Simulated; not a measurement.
# Ta: energies, forces and stress near the listed structure

How do energy, forces, pressure and gap of Ta change under random distortions, further strains and shifts, distortions that keep the symmetry? Each case is one self-consistent run.

Method: DFT PBEsol, scalar-relativistic, plane waves, PAW.

**1. The structure to begin with**

It takes space group P6_3/mmc (No. 194, hexagonal). Conventional cell: a = 2.900 Å, b = 2.900 Å, c = 5.166 Å, α = 90.00°, β = 90.00°, γ = 120.00°. Ta (site symmetry -6m2) is surrounded by 12 Ta at 2.90 to 3.08 Å.

Coordinates:

```
CELL_PARAMETERS angstrom
2.90037 0.00000 0.00000
-1.45019 2.51180 0.00000
0.00000 0.00000 5.16627
ATOMIC_POSITIONS crystal
Ta 0.66667 0.33333 0.75000
Ta 0.33333 0.66667 0.25000
```

The structure comes from the Materials Project (structure only).

**2. Random moves and strain, cell strained**

Against the listed cell: strain xx, yy, zz, yz, xz, xy = -0.2, -0.4, +0.0, +0.5, +0.1, +0.2 %; atoms moved by 0.15 Å root mean square, at most 0.15 Å.

Contents of input.yaml:

```yaml
crystal:
  lattice:
    - [2.8934111796, 0.0056267218, 0.0026393386]
    - [-1.4418327058, 2.4995632998, 0.0112393102]
    - [0.0047013093, 0.02583137, 5.1652407452]
  atoms:
    - { symbol: Ta, position: [0.7119034155, 0.3225163683, 0.7526247156] }
    - { symbol: Ta, position: [0.2880965845, 0.6774836317, 0.2473752844] }
basis:
  ecutwfc: 420
kpoints:
  mp_grid: { grid: [14, 14, 8] }
hamiltonian:
  xc: pbesol
scf:
  occupations: { method: gaussian, width: 0.1 }
output:
  forces: true
  stress: true
  eigenvalues: true
```

Launch:

```bash
dft run input.yaml --threads 1 --pin off --max-ram 1331MiB --backend cpu --events-out ev --progress --plain --runs-dir out
```

What it wrote, cut to the lines that bear on the results:

```text
Warning: RAYON_NUM_THREADS=1 ignored (pool sized by the plan → 1); use --threads N
[...]
Pseudopotentials: kind: paw
Pseudopotential: Ta, paw, valence charge 13, recommended cutoff 420 eV (normal), Ta.paw
Functional definition: PBEsol
[...]
Crystal: 2 atoms, lattice volume = 37.397 Å³
Basis set: ecut = 420 eV, 719 PW (Γ), exchange–correlation on 40×40×72 points (8 copies of the dense FFT grid, shifted against one another)
Bands: 17, of which v1, the nominal top of the filled ones, is band 13 counted from 1 (12 counted from 0)
Symmetry: 2 space group operations
Space group: P-1 (ITA 2), of the structure as read, at distance tolerance 3.3e-5 Å
k-points: 788 of 1568
[...]
SCF iter   1: F=—  HF=-19612.449078 eV  |F-HF|=—  |Δ(HF+E_count)|=         —  Δρ=5.87e-3  dr2=8.04e-3  ethr=1.77e-3  ⟨swp⟩=5.3  Hψ=59572  notcnv=0
[...]
SCF iter   6: F=-19612.446855 eV  HF=-19612.446855 eV  |F-HF|=1.70e-9  |Δ(HF+E_count)|=   6.01e-9  Δρ=4.19e-6  dr2=3.53e-9  ethr=2.12e-10  ⟨swp⟩=2.5  Hψ=46133  notcnv=0
[...]
SCF converged after 6 iterations
Free energy (F): -19612.446855 eV
[...]
E sigma→0 (E₀):  -19612.440405 eV
Entropy (-TS):   -0.012899 eV (-6.450 meV/atom)
Fermi energy:    18.055183 eV
[...]
--- Forces (eV/Å), atoms counted from 1 ---
  atom   1  Ta     0.27514224    -0.28823965    -0.25530039
  atom   2  Ta    -0.27514224     0.28823965     0.25530039
[...]
--- Stress (GPa, compression-positive) ---
       -5.417763       5.105574      -0.453113
        5.105574      -3.871775       0.585917
       -0.453113       0.585917      -8.358824
  P = ⅓ Tr σ = -5.8828 GPa (-58.828 kbar)
--- Band table (eV; the first three rows and the last of 788) ---
  k-point 0: bands = ["-49.4192", "-49.3555", "-16.4017", "-15.5360", "-15.4313", "-15.3869", "-15.3686", "-15.2999", "9.9362", "13.2070", "17.2970", "18.0168", "18.5421", "18.9470", "19.1862", "19.4408", "20.5662"]
[...]
```

Wall time 42 s (1 thread of an x86-64 CPU, shared host); peak memory 0.65 GiB.

**3. A change within the space group**

The change: strain xx, yy, zz, yz, xz, xy = -0.4, -0.4, -6.4, +0.0, +0.0, +0.0 %.

Contents of input.yaml:

```yaml
crystal:
  lattice:
    - [2.8897567108, 0.0, 0.0]
    - [-1.4448783554, 2.5026027223, 0.0]
    - [0.0, 0.0, 4.8373889972]
  atoms:
    - { symbol: Ta, position: [0.66666667, 0.33333333, 0.75] }
    - { symbol: Ta, position: [0.33333333, 0.66666667, 0.25] }
basis:
  ecutwfc: 420
kpoints:
  mp_grid: { grid: [18, 18, 8] }
hamiltonian:
  xc: pbesol
scf:
  occupations: { method: gaussian, width: 0.1 }
output:
  forces: true
  stress: true
  eigenvalues: true
```

Launch:

```bash
dft run input.yaml --threads 1 --pin off --max-ram 1331MiB --backend cpu --events-out ev --progress --plain --runs-dir out
```

What it wrote, cut to the lines that bear on the results:

```text
Warning: RAYON_NUM_THREADS=1 ignored (pool sized by the plan → 1); use --threads N
[...]
[... 3 set-up lines as earlier in the session ...]
[...]
Crystal: 2 atoms, lattice volume = 34.984 Å³
Basis set: ecut = 420 eV, 701 PW (Γ), exchange–correlation on 40×40×72 points (8 copies of the dense FFT grid, shifted against one another)
Bands: 17, of which v1, the nominal top of the filled ones, is band 13 counted from 1 (12 counted from 0)
Symmetry: 24 space group operations
Space group: P63/mmc (ITA 194), of the structure as read, at distance tolerance 3.3e-5 Å
k-points: 185 of 2592
[...]
SCF iter   1: F=—  HF=-19612.341518 eV  |F-HF|=—  |Δ(HF+E_count)|=         —  Δρ=6.91e-3  dr2=1.07e-2  ethr=1.77e-3  ⟨swp⟩=5.1  Hψ=13966  notcnv=0
[...]
the search or the solves at the SCF's close seem to have found levels that the self-consistency loop had missed (the run counts 1). By its estimate they hold under 1e-12 electrons; where the run keeps them, the occupations were computed again with them
[...]
SCF converged after 6 iterations
Free energy (F): -19612.338101 eV
[...]
E sigma→0 (E₀):  -19612.332543 eV
Entropy (-TS):   -0.011117 eV (-5.558 meV/atom)
Fermi energy:    19.575404 eV
[...]
--- Forces (eV/Å), atoms counted from 1 ---
  atom   1  Ta     0.00000000    -0.00000000     0.00000000
  atom   2  Ta     0.00000000     0.00000000     0.00000000
[...]
--- Stress (GPa, compression-positive) ---
        3.881056       0.000000       0.000000
        0.000000       3.881056       0.000000
        0.000000       0.000000      13.763227
  P = ⅓ Tr σ = 7.1751 GPa (71.751 kbar)
--- Band table (eV; the first three rows and the last of 185) ---
  k-point 0: bands = ["-47.8239", "-47.7136", "-14.9918", "-13.8748", "-13.8748", "-13.7612", "-13.7264", "-13.7264", "11.0752", "14.5193", "19.5639", "19.9851", "19.9851", "20.2198", "20.7792", "20.7792", "22.1305"]
[...]
```

Run time: 13 s. Hardware: 1 thread of an x86-64 CPU, shared host; peak memory 0.39 GiB.

**4. A distortion that keeps the symmetry**

The change: strain xx, yy, zz, yz, xz, xy = +6.7, +6.7, -2.3, +0.0, +0.0, +0.0 %.

input.yaml: that of step 3 with these lines changed.

```diff
@@ -2,5 +2,5 @@
   lattice:
-    - [2.8897567108, 0.0, 0.0]
-    - [-1.4448783554, 2.5026027223, 0.0]
-    - [0.0, 0.0, 4.8373889972]
+    - [3.0950740498, 0.0, 0.0]
+    - [-1.5475370249, 2.6804127538, 0.0]
+    - [0.0, 0.0, 5.0481213136]
   atoms:
@@ -20 +20,2 @@
   eigenvalues: true
+  populations: true
```

Launch:

```bash
dft run input.yaml --threads 1 --pin off --max-ram 1331MiB --backend cpu --events-out ev --progress --plain --runs-dir out
```

What it wrote, cut to the lines that bear on the results:

```text
Warning: RAYON_NUM_THREADS=1 ignored (pool sized by the plan → 1); use --threads N
[...]
[... 3 set-up lines as earlier in the session ...]
[...]
Crystal: 2 atoms, lattice volume = 41.880 Å³
Basis set: ecut = 420 eV, 809 PW (Γ), exchange–correlation on 48×48×72 points (8 copies of the dense FFT grid, shifted against one another)
Bands: 17, of which v1, the nominal top of the filled ones, is band 13 counted from 1 (12 counted from 0)
[... 1 set-up line as earlier in the session ...]
Space group: P63/mmc (ITA 194), of the structure as read, at distance tolerance 3.5e-5 Å
k-points: 185 of 2592
[...]
SCF iter   1: F=—  HF=-19611.877303 eV  |F-HF|=—  |Δ(HF+E_count)|=         —  Δρ=6.23e-3  dr2=1.07e-2  ethr=1.77e-3  ⟨swp⟩=5.0  Hψ=13873  notcnv=0
[...]
SCF iter   6: F=-19611.875150 eV  HF=-19611.875150 eV  |F-HF|=1.23e-9  |Δ(HF+E_count)|=   5.10e-8  Δρ=3.45e-6  dr2=4.15e-9  ethr=3.85e-10  ⟨swp⟩=4.8  Hψ=11700  notcnv=0
[...]
SCF converged after 6 iterations
Free energy (F): -19611.875150 eV
[...]
E sigma→0 (E₀):  -19611.866921 eV
Entropy (-TS):   -0.016458 eV (-8.229 meV/atom)
Fermi energy:    15.961467 eV
[...]
--- Forces (eV/Å), atoms counted from 1 ---
  atom   1  Ta     0.00000000    -0.00000000     0.00000000
  atom   2  Ta    -0.00000000     0.00000000     0.00000000
[...]
--- Stress (GPa, compression-positive) ---
      -25.418223       0.000000       0.000000
       -0.000000     -25.418223       0.000000
        0.000000       0.000000     -15.954029
  P = ⅓ Tr σ = -22.2635 GPa (-222.635 kbar)
--- Band table (eV; the first three rows and the last of 185) ---
  k-point 0: bands = ["-51.9349", "-51.8812", "-18.7110", "-18.1457", "-18.1457", "-18.0491", "-18.0491", "-18.0033", "8.1740", "11.6376", "16.2485", "16.2805", "16.3316", "16.3316", "16.9992", "16.9992", "17.8760"]
[...]
--- Löwdin populations: 2 sites ---
  site symbol       q [e]
     0     Ta     12.8807
     1     Ta     12.8807
  spilling = 0.009176 (of n_electrons = 26.000000)
```

Wall time 15 s (1 thread of an x86-64 CPU, shared host); peak memory 0.4 GiB.

Per atom:

| atom | Löwdin electrons |
| --- | --- |
| Ta1 | 12.88 |
| Ta2 | 12.88 |

The Löwdin counts miss 0.24 of the 26 electrons, which the atomic orbitals do not span, so they are no charges.

**5. Results**

| step | case | energy (meV/atom) | pressure (GPa) | largest force (eV/Å) | gap on the mesh (eV) |
| --- | --- | --- | --- | --- | --- |
| 2 | random moves and strain, cell strained | +0.0 | -5.9 | 0.47 | 0.00 |
| 3 | a change within the space group | +53.9* | 7.2 | 0.00 | 0.00 |
| 4 | a distortion that keeps the symmetry | +286.7* | -22.3 | 0.00 | 0.00 |

Energies are counted from step 2, with the smearing taken to zero; a star marks another k mesh, which can shift energies by itself, so starred rows don't rank against the others. A gap of 0.00 means none on the mesh at this level.

Among the distorted cells of the listed formula and level the largest force, 0.47 eV/Å, comes in step 2, shared by 2 atoms. The distorted cells of the listed formula and level show no gap on the mesh. Spin-orbit coupling is left out for Ta.
